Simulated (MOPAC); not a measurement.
# C3H9As (trimethylarsine): MNDO

Aim: the adiabatic ionisation energy of C3H9As (trimethylarsine) at MNDO, from 2 runs. 

Program for the calculation: MOPAC 23.2.5.

3 further runs of the same task are left out: 3 set aside as unsound or not needed.

**What was measured.**

NIST CCCBDB quotes, for the gas: dipole moment 0.86 D.

How close the calculation comes is told below.

## Step 1: The system as given

C3H9As has 13 atoms, charge 0, and is taken as a singlet. As SMILES, `C[As](C)C`. All atoms were displaced at random from a relaxed shape. The run starts from this shape.

Bond lengths: C1–As2 1.968 Å, As2–C3 1.972 Å, As2–C4 1.986 Å, C1–H5 1.125 Å, C1–H6 1.077 Å, C1–H7 1.059 Å, C3–H8 1.116 Å, C3–H9 1.075 Å, C3–H10 1.097 Å, C4–H11 1.114 Å, C4–H12 1.074 Å, C4–H13 1.091 Å. Some angles: C1–As2–C3 97.5°, C1–As2–C4 95.5°, C3–As2–C4 96.2°, As2–C1–H5 108.7°, As2–C1–H6 111.3°, As2–C1–H7 111.9°, As2–C3–H8 110.9°, As2–C3–H9 111.4°, As2–C3–H10 110.2°, As2–C4–H11 109.9°.

## Step 2: A geometry optimisation at MNDO

job.mop

```
MNDO CYCLES=300 GRADIENTS BONDS CHARGE=0 DISP GNORM=0.02 AUX(PRECISION=6) T=10M THREADS=1
optimise of C3H9As
C[As](C)C
C     -0.602360     1.412905    -0.727067
As     0.603404    -0.136927    -0.850723
C      1.418615     0.026963     0.937028
C     -0.762709    -1.484128    -0.339755
H      0.013189     2.353103    -0.769236
H     -1.122067     1.429289     0.216480
H     -1.292756     1.440653    -1.529952
H      0.637227     0.178612     1.719287
H      1.979417    -0.853389     1.194776
H      2.095548     0.889304     0.967338
H     -0.274337    -2.468916    -0.156052
H     -1.452046    -1.617259    -1.152478
H     -1.309854    -1.165570     0.548710
```

On the command line:

```bash
$ mopac job.mop
```

job.out:

```text
MOPAC v23.2.5
MNDO CALCULATION RESULTS
[...]
 *  GNORM      - EXIT WHEN GRADIENT NORM DROPS BELOW 0.020
[...]
           Empirical Formula: C3 H9 As  =    13 atoms
      MOLECULAR POINT GROUP   :   C1
[...]
 CYCLE:     1 TIME:   0.008 TIME LEFT: 10.00M  GRAD.:    99.778 HEAT: -13.06994
[...]
 CYCLE:    61 TIME:   0.004 TIME LEFT: 10.00M  GRAD.:     0.030 HEAT: -19.85424
[...]
     SCF FIELD WAS ACHIEVED
[...]
                              SUM =        -19.85424 KCAL/MOL = FINAL HEAT OF FORMATION
          TOTAL ENERGY            =       -636.33929 EV
          ELECTRONIC ENERGY       =      -2215.20183 EV
          CORE-CORE REPULSION     =       1578.86254 EV
          COSMO AREA              =        127.54 SQUARE ANGSTROMS
          COSMO VOLUME            =        118.15 CUBIC ANGSTROMS
          GRADIENT NORM           =          0.02978          =       0.00826 PER ATOM
          IONIZATION POTENTIAL    =         10.271782 EV
          HOMO LUMO ENERGIES (EV) =        -10.272 -0.548
          NO. OF FILLED LEVELS    =         13
          MOLECULAR WEIGHT        =        120.0257         POINT GROUP:  C3v
[...]
              NET ATOMIC CHARGES AND DIPOLE CONTRIBUTIONS
  ATOM NO.   TYPE          CHARGE      No. of ELECS.   s-Pop       p-Pop
    1          C           0.007379        3.9926     1.22549     2.76713
    2         As          -0.153986        5.1540     1.83210     3.32189
    3          C           0.007294        3.9927     1.22550     2.76720
    4          C           0.007301        3.9927     1.22548     2.76721
    5          H           0.020113        0.9799     0.97989
    6          H           0.003710        0.9963     0.99629
    7          H           0.020191        0.9798     0.97981
    8          H           0.003687        0.9963     0.99631
    9          H           0.020100        0.9799     0.97990
   10          H           0.020217        0.9798     0.97978
   11          H           0.020050        0.9800     0.97995
   12          H           0.020246        0.9798     0.97975
[...]
 DIPOLE           X         Y         Z       TOTAL
 POINT-CHG.    -0.254     0.061     0.356     0.441
 HYBRID        -0.956     0.227     1.342     1.663
 SUM           -1.210     0.288     1.698     2.104
[...]
 * JOB ENDED NORMALLY *
[...]
```

Run time: 0.3 s. Hardware: 1 thread of Arm Neoverse N1, shared host.

Step by step:

```csv
step,energy from the first frame kept (eV),largest force (eV/Å)
0,0.0000,2.4166
3,-0.1433,1.0730
6,-0.1825,0.5108
9,-0.2309,0.4667
12,-0.2869,0.5342
15,-0.2935,0.0594
18,-0.2939,0.0160
21,-0.2940,0.0076
24,-0.2940,0.0051
27,-0.2941,0.0087
30,-0.2941,0.0065
33,-0.2941,0.0036
36,-0.2941,0.0107
39,-0.2942,0.0084
42,-0.2942,0.0132
45,-0.2942,0.0038
48,-0.2942,0.0021
51,-0.2942,0.0012
54,-0.2942,0.0009
57,-0.2942,0.0005
60,-0.2942,0.0007
```

After the run. Bond lengths: C1–As2 1.944 Å, As2–C3 1.944 Å, As2–C4 1.944 Å, C1–H5 1.105 Å, C1–H6 1.104 Å, C1–H7 1.105 Å, C3–H8 1.104 Å, C3–H9 1.105 Å, C3–H10 1.105 Å, C4–H11 1.105 Å, C4–H12 1.105 Å, C4–H13 1.104 Å. Some angles: C1–As2–C3 104.1°, C1–As2–C4 104.1°, C3–As2–C4 104.1°, As2–C1–H5 107.5°, As2–C1–H6 115.8°, As2–C1–H7 107.4°, As2–C3–H8 115.8°, As2–C3–H9 107.5°, As2–C3–H10 107.4°, As2–C4–H11 107.5°.

## Step 3: The doublet cation: a structure relaxation at MNDO

run.mop

```
GNORM=0.05 CYCLES=300 DISP CHARGE=1 MNDO AUX(PRECISION=6) THREADS=1


C     -0.586013 1     1.482347 1    -0.777627 1
As     0.509202 1    -0.122456 1    -0.721827 1
C      1.492286 1     0.032788 1     0.947760 1
C     -0.764187 1    -1.553084 1    -0.390899 1
H      0.095634 1     2.345403 1    -0.885883 1
H     -1.232840 1     1.652909 1     0.100264 1
H     -1.224007 1     1.416146 1    -1.677482 1
H      0.879640 1     0.188949 1     1.852437 1
H      2.078138 1    -0.895518 1     1.075092 1
H      2.189581 1     0.883722 1     0.843204 1
H     -0.188567 1    -2.487809 1    -0.263900 1
H     -1.399110 1    -1.644307 1    -1.290752 1
H     -1.417604 1    -1.420222 1     0.488631 1
```

On the command line:

```bash
$ mopac run.mop
```

run.out:

```text
MOPAC v23.2.5
MNDO CALCULATION RESULTS
[...]
 *  GNORM      - EXIT WHEN GRADIENT NORM DROPS BELOW 0.050
[...]
           Empirical Formula: C3 H9 As  =    13 atoms
      MOLECULAR POINT GROUP   :   C3v
[...]
 CYCLE:     1 TIME:   0.008 TIME LEFT:  2.00D  GRAD.:    91.963 HEAT:  213.4610
[...]
 CYCLE:    50 TIME:   0.008 TIME LEFT:  2.00D  GRAD.:     0.044 HEAT:  202.6112
[...]
     SCF FIELD WAS ACHIEVED
[...]
                              SUM =        202.61119 KCAL/MOL = FINAL HEAT OF FORMATION
          TOTAL ENERGY            =       -626.69228 EV
          ELECTRONIC ENERGY       =      -2186.10918 EV
          CORE-CORE REPULSION     =       1559.41691 EV
          COSMO AREA              =        129.02 SQUARE ANGSTROMS
          COSMO VOLUME            =        118.02 CUBIC ANGSTROMS
          GRADIENT NORM           =          0.04370          =       0.01212 PER ATOM
          IONIZATION POTENTIAL    =         15.044977 EV
          ALPHA SOMO LUMO (EV)    =        -15.045 -6.945
          BETA  SOMO LUMO (EV)    =        -16.675 -8.908
          NO. OF ALPHA ELECTRONS  =         13
          NO. OF BETA  ELECTRONS  =         12
          MOLECULAR WEIGHT        =        120.0257         POINT GROUP:  C3v
[...]
              NET ATOMIC CHARGES AND DIPOLE CONTRIBUTIONS
  ATOM NO.   TYPE          CHARGE      No. of ELECS.   s-Pop       p-Pop
    1          C           0.017327        3.9827     1.24000     2.74267
    2         As           0.285803        4.7142     1.69300     3.02120
    3          C           0.017369        3.9826     1.24001     2.74262
    4          C           0.017152        3.9828     1.23998     2.74287
    5          H           0.074432        0.9256     0.92557
    6          H           0.072370        0.9276     0.92763
    7          H           0.073980        0.9260     0.92602
    8          H           0.072299        0.9277     0.92770
    9          H           0.074170        0.9258     0.92583
   10          H           0.074308        0.9257     0.92569
   11          H           0.074383        0.9256     0.92562
   12          H           0.074052        0.9259     0.92595
[...]
 DIPOLE           X         Y         Z       TOTAL
 POINT-CHG.    -0.542     0.132     0.769     0.950
 HYBRID        -0.290     0.068     0.406     0.504
 SUM           -0.833     0.200     1.174     1.454
[...]
                    (S**2)  =    0.752243
[...]
 * JOB ENDED NORMALLY *
[...]
```

It took 0.31 s on 1 thread of Arm Neoverse N1, shared host.

Steps, from the record of the run:

```csv
step,energy from the first frame kept (eV),largest force (eV/Å)
0,0.0000,3.0261
2,-0.3078,1.1281
4,-0.4005,0.5701
6,-0.4171,0.4208
8,-0.4315,0.2915
10,-0.4394,0.1993
12,-0.4507,0.2215
14,-0.4586,0.1661
16,-0.4646,0.1579
18,-0.4697,0.0736
20,-0.4703,0.0243
22,-0.4703,0.0083
24,-0.4704,0.0119
26,-0.4704,0.0141
28,-0.4704,0.0046
30,-0.4705,0.0053
32,-0.4705,0.0046
34,-0.4705,0.0030
36,-0.4705,0.0018
38,-0.4705,0.0011
40,-0.4705,0.0018
42,-0.4705,0.0016
44,-0.4705,0.0039
46,-0.4705,0.0022
48,-0.4705,0.0014
49,-0.4705,0.0010
```

After the run. Bond lengths: C1–As2 1.922 Å, As2–C3 1.922 Å, As2–C4 1.921 Å, C1–H5 1.104 Å, C1–H6 1.110 Å, C1–H7 1.104 Å, C3–H8 1.110 Å, C3–H9 1.104 Å, C3–H10 1.104 Å, C4–H11 1.104 Å, C4–H12 1.104 Å, C4–H13 1.110 Å. Some angles: C1–As2–C3 114.8°, C1–As2–C4 114.8°, C3–As2–C4 114.7°, As2–C1–H5 109.0°, As2–C1–H6 107.3°, As2–C1–H7 109.1°, As2–C3–H8 107.2°, As2–C3–H9 109.1°, As2–C3–H10 109.1°, As2–C4–H11 109.1°.

## Step 4: Summary of results

Level: MNDO.

| quantity | value |
| --- | --- |
| run 1, MNDO: total energy at the end | -23.38504 Eh |
| run 1, MNDO: dipole moment | 2.10 D |
| run 1, MNDO: HOMO energy | -10.27 eV |
| run 1, MNDO: LUMO energy | -0.55 eV |
| run 1, MNDO: HOMO–LUMO gap | 9.72 eV |
| run 1, MNDO: heat of formation | -19.9 kcal/mol |
| doublet cation: total energy at the end | -23.03052 Eh |
| doublet cation: HOMO energy (over α and β) | -15.04 eV |
| doublet cation: LUMO energy (over α and β) | -8.91 eV |
| doublet cation: heat of formation | 202.6 kcal/mol |
| doublet cation: ⟨S²⟩ | 0.752 |
| adiabatic ionisation energy (to the doublet cation, no zero-point term) | 9.647 eV |

The adiabatic ionisation energy (to the doublet cation, no zero-point term) is 9.65 eV (931 kJ/mol). The optimisation (run 1, MNDO) took 60 steps and changed the energy by -0.294 eV. The measured dipole moment is 0.86 D (NIST CCCBDB); the computed value is 1.24 D (145 %) too high. The optimisation (doublet cation) took 49 steps and changed the energy by -0.470 eV.
